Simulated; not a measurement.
**Rb2CoS2: one candidate structure**

Where does Rb2CoS2 go from the start given, structure listed in a database for this formula (Ibam, No. 72)?

Computed with an electronic-structure code (DFT PBE, scalar-relativistic, plane waves, PAW, unless a step's input says otherwise).

## Step 1: Starting point

The structure is orthorhombic, space group Ibam (No. 72). The conventional cell has a = 7.058 Å, b = 13.250 Å, c = 6.094 Å, α = 90.00°, β = 90.00°, γ = 90.00°. Rb (site symmetry m) is surrounded by 6 S at 3.33 to 3.64 Å and 2 Co at 3.42 Å. Co (site symmetry 222) is surrounded by 4 S at 2.32 Å. 

Coordinates:

```xyz
10
Lattice="-3.5289 6.6249 3.0469 3.5289 -6.6249 3.0469 3.5289 6.6249 -3.0469" Properties=species:S:1:pos:R:3 pbc="T T T"
Rb    2.3618    8.5724    0.0000
Rb    1.1670    1.9475    0.0000
Rb    1.1670   -1.9475    3.0469
Rb    2.3618    4.6774    3.0469
Co    0.0000    6.6249    1.5234
Co    3.5289    0.0000    1.5234
S     2.3124    1.2577    3.0469
S     4.7454    1.2577    0.0000
S     1.2165    5.3671    0.0000
S    -1.2165    5.3671    3.0469
```

## Step 2: A first look at the start

File input.yaml:

```yaml
crystal:
  lattice:
    - [-3.528888, 6.624862, 3.04686]
    - [3.528888, -6.624862, 3.04686]
    - [3.528888, 6.624862, -3.04686]
  atoms:
    - { symbol: Rb, position: [0.646985, 0.334645, 0.98163] }
    - { symbol: Rb, position: [0.146985, 0.165355, 0.31234] }
    - { symbol: Rb, position: [0.353015, 0.665355, 0.01837] }
    - { symbol: Rb, position: [0.853015, 0.834645, 0.68766] }
    - { symbol: Co, position: [0.75, 0.25, 0.5], spin: 3.0 }
    - { symbol: Co, position: [0.25, 0.75, 0.5], spin: 3.0 }
    - { symbol: S, position: [0.594924, 0.827633, 0.422557] }
    - { symbol: S, position: [0.094924, 0.672367, 0.767291] }
    - { symbol: S, position: [0.405076, 0.172367, 0.577443] }
    - { symbol: S, position: [0.905076, 0.327633, 0.232709] }
basis:
  ecutwfc: 420
kpoints:
  mp_grid: { grid: [4, 4, 4] }
hamiltonian:
  xc: pbe
scf:
  occupations: { method: gaussian, width: 0.1 }
  lower_state_search: "off"
output:
  forces: true
  stress: true
  eigenvalues: true
  populations: true
magnetization:
  spin_polarized: true
```

The run is started by

```
> dft run input.yaml --threads 1 --pin off --max-ram 2560MiB --backend cpu --events-out ev --progress --plain --runs-dir out
```

Standard output, cut to the lines that bear on the results:

```text
[...]
SCF converged after 17 iterations
Magnetization: 6.0000 μB (50.0000 up, 44.0000 down)
Absolute magnetization: 6.0383 μB (∫|ρ↑−ρ↓|, with the PAW one-centre terms)
Spin contamination: 0.0277 ħ² per cell (⟨S²⟩ above its minimum at these occupations)
[...]
Free energy (F): -26937.559615 eV
[...]
E sigma→0 (E₀):  -26937.543081 eV
Entropy (-TS):   -0.033068 eV (-3.307 meV/atom)
Fermi energy:    6.340400 eV
[...]
--- Forces (eV/Å), atoms counted from 1 ---
  atom   1  Rb    -0.01785201    -0.00510867     0.00000000
  atom   2  Rb     0.01785201    -0.00510867     0.00000000
  atom   3  Rb     0.01785201     0.00510867    -0.00000000
  atom   4  Rb    -0.01785201     0.00510867     0.00000000
  atom   5  Co    -0.00000000     0.00000000     0.00000000
  atom   6  Co     0.00000000     0.00000000    -0.00000000
  atom   7  S     -0.01070626     0.02648399    -0.00000000
  atom   8  S      0.01070626     0.02648399     0.00000000
[...]
--- Stress (GPa, compression-positive) ---
        0.160322       0.000000       0.000000
        0.000000       0.090864      -0.000000
        0.000000      -0.000000       0.689687
  P = ⅓ Tr σ = 0.3136 GPa (3.136 kbar)
--- Band table (eV; the first three rows and the last of 36) ---
[...]
--- Löwdin populations: 10 sites ---
  site symbol       q [e]    m [muB]
     0     Rb      8.2633     0.0112
     1     Rb      8.2633     0.0112
     2     Rb      8.2633     0.0112
     3     Rb      8.2633     0.0112
     4     Co     16.2560     2.2104
     5     Co     16.2560     2.2104
     6      S      6.9215     0.3594
     7      S      6.9215     0.3594
     8      S      6.9215     0.3594
     9      S      6.9215     0.3594
  spilling = 0.007966 (of n_electrons = 94.000000)
```

Wall time 55 s (1 thread of Arm Neoverse V2, shared host); peak memory 0.89 GiB.

Per atom:

```tsv
atom	moment in the atom's sphere (μB)	Löwdin electrons
Rb1	0.02	8.26
Rb2	0.02	8.26
Rb3	0.02	8.26
Rb4	0.02	8.26
Co5	2.20	16.26
Co6	2.20	16.26
S7	0.17	6.92
S8	0.17	6.92
S9	0.17	6.92
S10	0.17	6.92
```

The Löwdin counts miss 0.75 of the 94 electrons, which the atomic orbitals do not span, so they are no charges.

From the probe: pressure 0.3 GPa, largest force 0.03 eV/Å, gap on this mesh none (metal). By this gap the next run takes a mesh of 8×8×8.

(Part 1 of 2 ends here.)
